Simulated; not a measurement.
# O on MoS2 (001), part 2 of 4

Aim: for MoS2, prepare the clean (001) slab, then compare the adsorption sites of O.

DFT PBE+D3(BJ), scalar-relativistic, plane waves, PAW. The steps go on from the part before.

**4. Changing settings: occupations.method methfessel_paxton, occupations.width 0.01, dr2_threshold 1.0e-11**

Contents of input.yaml:

```yaml
crystal:
  lattice:
    - [3.1493511262, 0.0, 0.0]
    - [-1.5746755631, 2.7274180808, 0.0]
    - [0.0, 0.0, 38.2678641539]
  atoms:
    - { symbol: S, position: [0.3333333333, 0.6666666667, 0.2221184847] }
    - { symbol: Mo, position: [0.6666666667, 0.3333333333, 0.2630370647] }
    - { symbol: S, position: [0.3333333333, 0.6666666667, 0.3039556446] }
    - { symbol: S, position: [0.6666666667, 0.3333333333, 0.3800937749] }
    - { symbol: Mo, position: [0.3333333333, 0.6666666667, 0.4210123549] }
    - { symbol: S, position: [0.6666666667, 0.3333333333, 0.4619309349] }
    - { symbol: S, position: [0.3333333333, 0.6666666667, 0.5380480792] }
    - { symbol: Mo, position: [0.6666666667, 0.3333333333, 0.5789656432] }
    - { symbol: S, position: [0.3333333333, 0.6666666667, 0.6198841585] }
    - { symbol: S, position: [0.6666666667, 0.3333333333, 0.6961758115] }
    - { symbol: Mo, position: [0.3333333333, 0.6666666667, 0.7371177195] }
    - { symbol: S, position: [0.6666666667, 0.3333333333, 0.7780941408] }
basis:
  ecutwfc: 420
kpoints:
  mp_grid: { grid: [9, 9, 1] }
hamiltonian:
  xc: pbe
  dispersion: d3bj
scf:
  occupations: { method: methfessel_paxton, width: 0.01 }
  convergence: { dr2_threshold: 1.0e-11 }
output:
  forces: true
  eigenvalues: true
efield:
  axis: 3
  dipole_correction: true
  ramp_width: 0.04
```

Launch:

```
$ dft run input.yaml --threads 2 --pin off --max-ram 5120MiB --backend cpu --events-out ev --progress --plain --runs-dir out
```

The log of the run:

```text
Warning: RAYON_NUM_THREADS=2 ignored (pool sized by the plan → 2); use --threads N
Engine: dft, aarch64-unknown-linux-gnu
Pseudopotentials: kind: paw
Pseudopotential: S, paw, valence charge 6, recommended cutoff 420 eV (normal), S.paw
Pseudopotential: Mo, paw, valence charge 14, recommended cutoff 420 eV (normal), Mo.paw
Functional definition: PBE
  parameter kappa = 0.804
  parameter beta = 0.06672455060314922
  exchange = pbe_x(kappa = kappa, mu = beta*pi^2/3)
  correlation = pbe_c(beta = beta)
Crystal: 12 atoms, lattice volume = 328.706 Å³
Basis set: ecut = 420 eV, 6379 PW (Γ), exchange–correlation on 48×48×512 points (8 copies of the dense FFT grid, shifted against one another)
Bands: 64, of which v1, the nominal top of the filled ones, is band 52 counted from 1 (51 counted from 0)
Symmetry: 6 space group operations
Space group: P3m1 (ITA 156), of the structure as read, at distance tolerance 6.9e-5 Å
k-points: 12 of 81 (time reversal used)
Non-local potential: S, projectors of the file, l = 0: 2, l = 1: 2, l = 2: 2
Non-local potential: Mo, projectors of the file, l = 0: 3, l = 1: 2, l = 2: 2, l = 3: 1
PAW form: soft (Blöchl's): semilocal exchange-correlation on the pseudo side does not see the compensation charge
PAW one-centre angular grid: S, 110 points (default); XC on 64 Gauss nodes
PAW one-centre angular grid: Mo, 590 points (default); XC on 64 Gauss nodes
Initial density: superposition of atomic densities (neutral atoms: chi_scale 0, normalization atom), corrected by the library's trained network
Initial wavefunctions: pseudopotential atomic-orbital guess
Functional: x = pbe(κ = 0.804, μ = 0.2195149727645171), c = pbe(β = 0.06672455060314922)
SCF iter   1: F=—  HF=-27055.877821 eV  |F-HF|=—  |Δ(HF+E_count)|=         —  Δρ=4.69e-3  dr2=1.22e-1  ethr=1.77e-3  p=0.000 e·Å  D=9.59e-7 V/Å  ΔV_dip=-0.00 eV  dr2_dipole=3.23e-7  V_vac-E_F(+/−)=4.62/4.62 eV  ⟨swp⟩=8.4  Hψ=3587  notcnv=0  defer=1
efield: sawtooth ramp at fractional position 0.9801 (placed from the atoms, in the widest stretch of the axis that holds none; the zero of the levels goes with the place), width 0.0400; the density the first Hamiltonian is built on has a dipole p = 0.000 e·Å; the dipole correction subtracts the counter field D = 9.59e-7 V/Å, which shifts the + side's vacuum level by -0.00 eV against the − side's; the planar-averaged density in the ramp window peaks in size at 3.6e-5 e/Å³
preconditioner: auto → Resta (q_TF=auto, 2.252 Å⁻¹)  ε∞=5.9  [insulator: Δε(μ)=0.948 eV  Ē_g=7.815 eV  σ=0.010 eV  W_gap=1.00  n_scr=26 (ndim 8)  ℏωp=17.4 eV  f_vac=0.363  D(μ)=0.00/eV (n_scr^D=0)  ε∞_Penn≈5.9  vacuum switching on, ρ_ref=4.4e-3 e/Å³]
SCF iter   2: F=—  HF=-27055.887413 eV  |F-HF|=—  |Δ(HF+E_count)|=   9.59e-3  S|Δr|=    0.00e0  Δρ=2.67e-3  dr2=1.42e-2  ethr=1.17e-4  p=0.000 e·Å  D=6.28e-5 V/Å  ΔV_dip=-0.00 eV  dr2_dipole=2.26e-7  V_vac-E_F(+/−)=4.83/4.84 eV  ⟨swp⟩=3.1  Hψ=1296  notcnv=0  defer=45
SCF iter   3: F=—  HF=-27055.892835 eV  |F-HF|=—  |Δ(HF+E_count)|=   5.42e-3  S|Δr|=    0.00e0  Δρ=1.50e-3  dr2=3.01e-3  ethr=1.36e-5  p=0.000 e·Å  D=2.68e-5 V/Å  ΔV_dip=-0.00 eV  dr2_dipole=2.13e-10  V_vac-E_F(+/−)=4.76/4.76 eV  ⟨swp⟩=2.8  Hψ=1222  notcnv=0  defer=45
SCF iter   4: F=—  HF=-27055.895750 eV  |F-HF|=—  |Δ(HF+E_count)|=   2.92e-3  S|Δr|=    0.00e0  Δρ=6.82e-4  dr2=9.74e-4  ethr=2.90e-6  p=0.000 e·Å  D=3.10e-5 V/Å  ΔV_dip=-0.00 eV  dr2_dipole=2.60e-8  V_vac-E_F(+/−)=4.76/4.76 eV  ⟨swp⟩=2.2  Hψ=1178  notcnv=0  defer=45
SCF iter   5: F=—  HF=-27055.896298 eV  |F-HF|=—  |Δ(HF+E_count)|=   5.47e-4  S|Δr|=    0.00e0  Δρ=1.53e-4  dr2=5.02e-5  ethr=9.37e-7  p=0.000 e·Å  D=2.05e-5 V/Å  ΔV_dip=-0.00 eV  dr2_dipole=6.92e-11  V_vac-E_F(+/−)=4.76/4.76 eV  ⟨swp⟩=2.1  Hψ=1094  notcnv=0  defer=45
SCF iter   6: F=—  HF=-27055.896361 eV  |F-HF|=—  |Δ(HF+E_count)|=   6.38e-5  S|Δr|=    0.00e0  Δρ=2.84e-5  dr2=5.37e-6  ethr=4.83e-8  p=0.000 e·Å  D=2.23e-5 V/Å  ΔV_dip=-0.00 eV  dr2_dipole=6.83e-10  V_vac-E_F(+/−)=4.76/4.76 eV  ⟨swp⟩=2.5  Hψ=1469  notcnv=0  defer=45
SCF iter   7: F=—  HF=-27055.896386 eV  |F-HF|=—  |Δ(HF+E_count)|=   2.47e-5  S|Δr|=    0.00e0  Δρ=9.26e-6  dr2=9.85e-7  ethr=5.16e-9  p=0.000 e·Å  D=1.75e-5 V/Å  ΔV_dip=-0.00 eV  dr2_dipole=2.21e-9  V_vac-E_F(+/−)=4.76/4.76 eV  ⟨swp⟩=2.0  Hψ=1137  notcnv=0  defer=45
SCF iter   8: F=—  HF=-27055.896386 eV  |F-HF|=—  |Δ(HF+E_count)|=   2.84e-8  S|Δr|=    0.00e0  Δρ=5.68e-6  dr2=5.00e-7  ethr=9.47e-10  p=0.000 e·Å  D=2.32e-5 V/Å  ΔV_dip=-0.00 eV  dr2_dipole=1.49e-9  V_vac-E_F(+/−)=4.76/4.76 eV  ⟨swp⟩=2.0  Hψ=1061  notcnv=0  defer=45
SCF iter   9: F=—  HF=-27055.896386 eV  |F-HF|=—  |Δ(HF+E_count)|=   1.34e-8  S|Δr|=    0.00e0  Δρ=1.57e-6  dr2=2.36e-8  ethr=4.81e-10  p=0.000 e·Å  D=2.09e-5 V/Å  ΔV_dip=-0.00 eV  dr2_dipole=1.98e-11  V_vac-E_F(+/−)=4.76/4.76 eV  ⟨swp⟩=2.0  Hψ=1004  notcnv=0  defer=45
SCF iter  10: F=—  HF=-27055.896386 eV  |F-HF|=—  |Δ(HF+E_count)|=   1.71e-9  S|Δr|=    0.00e0  Δρ=1.70e-6  dr2=2.81e-8  ethr=2.27e-11  p=0.000 e·Å  D=2.05e-5 V/Å  ΔV_dip=-0.00 eV  dr2_dipole=3.16e-12  V_vac-E_F(+/−)=4.76/4.76 eV  ⟨swp⟩=3.5  Hψ=1588  notcnv=0  defer=45
SCF iter  11: F=—  HF=-27055.896386 eV  |F-HF|=—  |Δ(HF+E_count)|=   3.29e-9  S|Δr|=    0.00e0  Δρ=2.94e-7  dr2=1.07e-9  ethr=2.27e-11  p=0.000 e·Å  D=2.07e-5 V/Å  ΔV_dip=-0.00 eV  dr2_dipole=3.13e-12  V_vac-E_F(+/−)=4.76/4.76 eV  ⟨swp⟩=2.0  Hψ=1011  notcnv=0  defer=45
SCF iter  12: F=—  HF=-27055.896386 eV  |F-HF|=—  |Δ(HF+E_count)|=  1.60e-10  S|Δr|=    0.00e0  Δρ=1.63e-7  dr2=6.03e-10  ethr=1.02e-12  p=0.000 e·Å  D=2.05e-5 V/Å  ΔV_dip=-0.00 eV  dr2_dipole=2.55e-14  V_vac-E_F(+/−)=4.76/4.76 eV  ⟨swp⟩=2.0  Hψ=1096  notcnv=0  defer=45
SCF iter  13: F=—  HF=-27055.896386 eV  |F-HF|=—  |Δ(HF+E_count)|=  1.09e-10  S|Δr|=    0.00e0  Δρ=6.72e-8  dr2=3.79e-11  ethr=1.00e-12  p=0.000 e·Å  D=2.05e-5 V/Å  ΔV_dip=-0.00 eV  dr2_dipole=2.50e-16  V_vac-E_F(+/−)=4.76/4.76 eV  ⟨swp⟩=2.0  Hψ=897  notcnv=0  defer=45
SCF iter  14: F=—  HF=-27055.896386 eV  |F-HF|=—  |Δ(HF+E_count)|=  4.37e-11  S|Δr|=    0.00e0  Δρ=4.28e-8  dr2=1.41e-11  ethr=1.00e-12  p=0.000 e·Å  D=2.05e-5 V/Å  ΔV_dip=-0.00 eV  dr2_dipole=1.20e-16  V_vac-E_F(+/−)=4.76/4.76 eV  ⟨swp⟩=13.5  Hψ=4452  notcnv=0
SCF iter  15: F=-27055.896386 eV  HF=-27055.896386 eV  |F-HF|=1.82e-11  |Δ(HF+E_count)|=  6.18e-11  S|Δr|=    0.00e0  Δρ=1.33e-8  dr2=9.86e-13  ethr=1.00e-12  p=0.000 e·Å  D=2.05e-5 V/Å  ΔV_dip=-0.00 eV  dr2_dipole=1.98e-17  V_vac-E_F(+/−)=4.76/4.76 eV  ⟨swp⟩=6.0  Hψ=3332  notcnv=0
SCF 1 converged in 15 iterations: F = -27055.896386 eV  dr2 = 9.86e-13
SCF converged after 15 iterations
Stability not checked: this state was not tested for a lower state beside it, because cold or Methfessel-Paxton smearing, or corrected tetrahedra, fill the levels in a way that the test cannot read (fill_not_monotonic; see scf.lower_state_search)
Free energy (F): -27055.896386 eV
Harris-Foulkes:  -27055.896386 eV  (|F-HF|=1.82e-11)
Internal energy: -27055.896386 eV  (E = F + TS)
E sigma→0 (E₀):  -27055.896386 eV
Fermi energy:    5.770881 eV
Step filling:    the computed levels leave a gap of 0.9971 eV = 99.7 smearing widths at the electron count; against every level under it full and every level over it empty, smearing changes F+E_penalty+E_count by +0.00e0 meV and its σ→0 estimate by +0.00e0 meV
Dipole field:    D = 0.000021 V/Å  (p = 0.000037 e·Å, saw-weighted, corrected)
Work function:   Φ+ = 4.7567 eV   Φ− = 4.7575 eV
Levels:          The Fermi level and band energies are counted from a zero that moves with the ramp; work functions are not
--- Per-component energies (eV) ---
  E_band       = -1211.030034
  E_kinetic    = 2628.169782
  E_local      = -111881.154277  (includes V_loc(G=0)·N_el)
  E_nonlocal   = 796.980559
  E_hartree    = 54740.482374
  E_xc         = -1515.712970
  E_vxc        = -1622.338136  (∫ρ·V_xc dr)
  E_paw        = -17606.350502  (= ΣΔE_a)
  E_vpaw       = -613.652749  (= ΣTr[D̂ρ^β])
  E_aug_tail   = 0.000164  (compensation charges beyond the density's cutoff)
  E_efield     = 0.000000  (sawtooth field / dipole correction)
  E_vefield    = 0.000006  (∫n·V_field dr)
  E_ewald      = 45786.570708
  E_disp       = -4.882224  (pairwise vdW)
  E_smearing   = -0.000000  (= −TS)
  E_closure    = 0.000000  (closes the sum)
  Σ components = -27055.896386   (vs F -27055.896386, Δ=0.00e0)
--- Forces (eV/Å), atoms counted from 1 ---
  atom   1  S      0.00000000    -0.00000000    -0.04502882
  atom   2  Mo     0.00000000    -0.00000000     0.02407884
  atom   3  S      0.00000000    -0.00000000     0.01664527
  atom   4  S      0.00000000     0.00000000     0.00169790
  atom   5  Mo     0.00000000     0.00000000     0.00110865
  atom   6  S      0.00000000     0.00000000    -0.00045883
  atom   7  S      0.00000000    -0.00000000    -0.00031908
  atom   8  Mo     0.00000000    -0.00000000     0.00011505
  atom   9  S      0.00000000    -0.00000000     0.00126593
  atom  10  S      0.00000000     0.00000000    -0.00009744
  atom  11  Mo     0.00000000     0.00000000    -0.00425256
  atom  12  S      0.00000000     0.00000000     0.00524601
  max |Σ_I F_I| component: 9.04e-7 eV/Å
--- Band table (eV; the first three rows and the last of 12) ---
  k-point 0: bands = ["-56.2219", "-56.2219", "-56.2191", "-56.2190", "-30.3830", "-30.3829", "-30.3804", "-30.3797", "-30.1387", "-30.1387", "-30.1387", "-30.1387", "-30.1350", "-30.1350", "-30.1340", "-30.1340", "-9.7707", "-9.6841", "-9.5742", "-9.4879", "-8.5305", "-8.3686", "-8.2029", "-8.0861", "-1.6452", "-1.3665", "-0.9981", "-0.6717", "1.8372", "2.0039", "2.0039", "2.0117", "2.0117", "2.0211", "2.0211", "2.0304", "2.0304", "2.3651", "3.0251", "3.1165", "3.1165", "3.1381", "3.1381", "3.1595", "3.1595", "3.1693", "3.1693", "3.7111", "4.2128", "4.7566", "5.0869", "5.2725", "7.4128", "7.4128", "7.4213", "7.4213", "7.4412", "7.4412", "7.4524", "7.4524", "7.5866", "7.5866", "7.6532", "7.6532"]
  k-point 1: bands = ["-56.2168", "-56.2168", "-56.2141", "-56.2139", "-30.3732", "-30.3731", "-30.3706", "-30.3699", "-30.1885", "-30.1885", "-30.1848", "-30.1837", "-30.1500", "-30.1500", "-30.1463", "-30.1453", "-9.5809", "-9.4959", "-9.3871", "-9.3010", "-8.4390", "-8.2838", "-8.1273", "-8.0182", "-1.4347", "-1.1637", "-0.7996", "-0.4693", "1.4780", "1.5931", "1.6081", "1.6267", "1.6349", "1.8962", "2.1944", "2.2065", "2.2192", "2.2275", "2.2641", "2.4529", "2.8250", "2.8497", "2.8738", "2.8853", "3.2735", "3.3577", "3.5687", "3.9534", "4.2075", "4.6238", "4.8151", "4.9069", "7.2101", "7.2284", "7.2378", "7.2521", "7.2542", "7.3539", "7.3576", "7.3917", "7.4174", "7.4281", "7.4978", "7.5674"]
  k-point 2: bands = ["-56.2041", "-56.2041", "-56.2014", "-56.2012", "-30.3482", "-30.3481", "-30.3457", "-30.3450", "-30.3127", "-30.3127", "-30.3090", "-30.3078", "-30.1784", "-30.1784", "-30.1747", "-30.1737", "-9.0606", "-8.9818", "-8.8790", "-8.7954", "-8.1880", "-8.0534", "-7.9239", "-7.8368", "-0.9822", "-0.7543", "-0.4416", "-0.1523", "0.7436", "0.7779", "0.8043", "0.9500", "0.9645", "1.2000", "1.3805", "1.4580", "2.2338", "2.2612", "2.2910", "2.3075", "2.6881", "2.7138", "2.7366", "2.7468", "3.0837", "3.2163", "3.4420", "3.7051", "3.9303", "4.0219", "4.0379", "4.0460", "6.5760", "6.7317", "6.9491", "6.9698", "7.0420", "7.1288", "7.1766", "7.1959", "7.3304", "7.5512", "7.7058", "7.8149"]
  k-point 11: bands = ["-56.1733", "-56.1733", "-56.1706", "-56.1705", "-30.4501", "-30.4501", "-30.4462", "-30.4448", "-30.4031", "-30.4031", "-30.3994", "-30.3982", "-30.2878", "-30.2878", "-30.2854", "-30.2848", "-7.3691", "-7.3688", "-7.3560", "-7.3512", "-7.3443", "-7.3439", "-7.3113", "-7.3056", "-1.0142", "-0.9571", "-0.8904", "-0.8442", "-0.1803", "-0.1795", "-0.1180", "-0.1135", "0.3089", "0.4064", "0.5067", "0.5743", "0.8351", "0.8371", "1.0221", "1.0241", "1.5118", "1.5131", "1.7643", "1.7652", "2.4070", "2.4080", "2.5383", "2.5392", "4.5055", "4.5571", "4.6207", "4.6699", "6.3886", "6.3887", "6.3947", "6.3999", "7.1190", "7.4054", "7.7697", "8.0847", "8.1672", "8.1678", "8.2106", "8.2142"]
```

It took 25 s on 2 threads of Arm Neoverse V2, shared host; peak memory 0.67 GiB.

```
    run     ending       energy change  gap (eV)  force (eV/Å)  cycles  time
 step 3  converged                   0      1.00          0.05       -  84 s
variant  converged  0.0 meV/atom (σ→0)      1.00          0.05      15  25 s
```

The changed input (smearing and convergence setting) leaves the energy the same to the digits printed.

(Continued in part 3 of 4.)
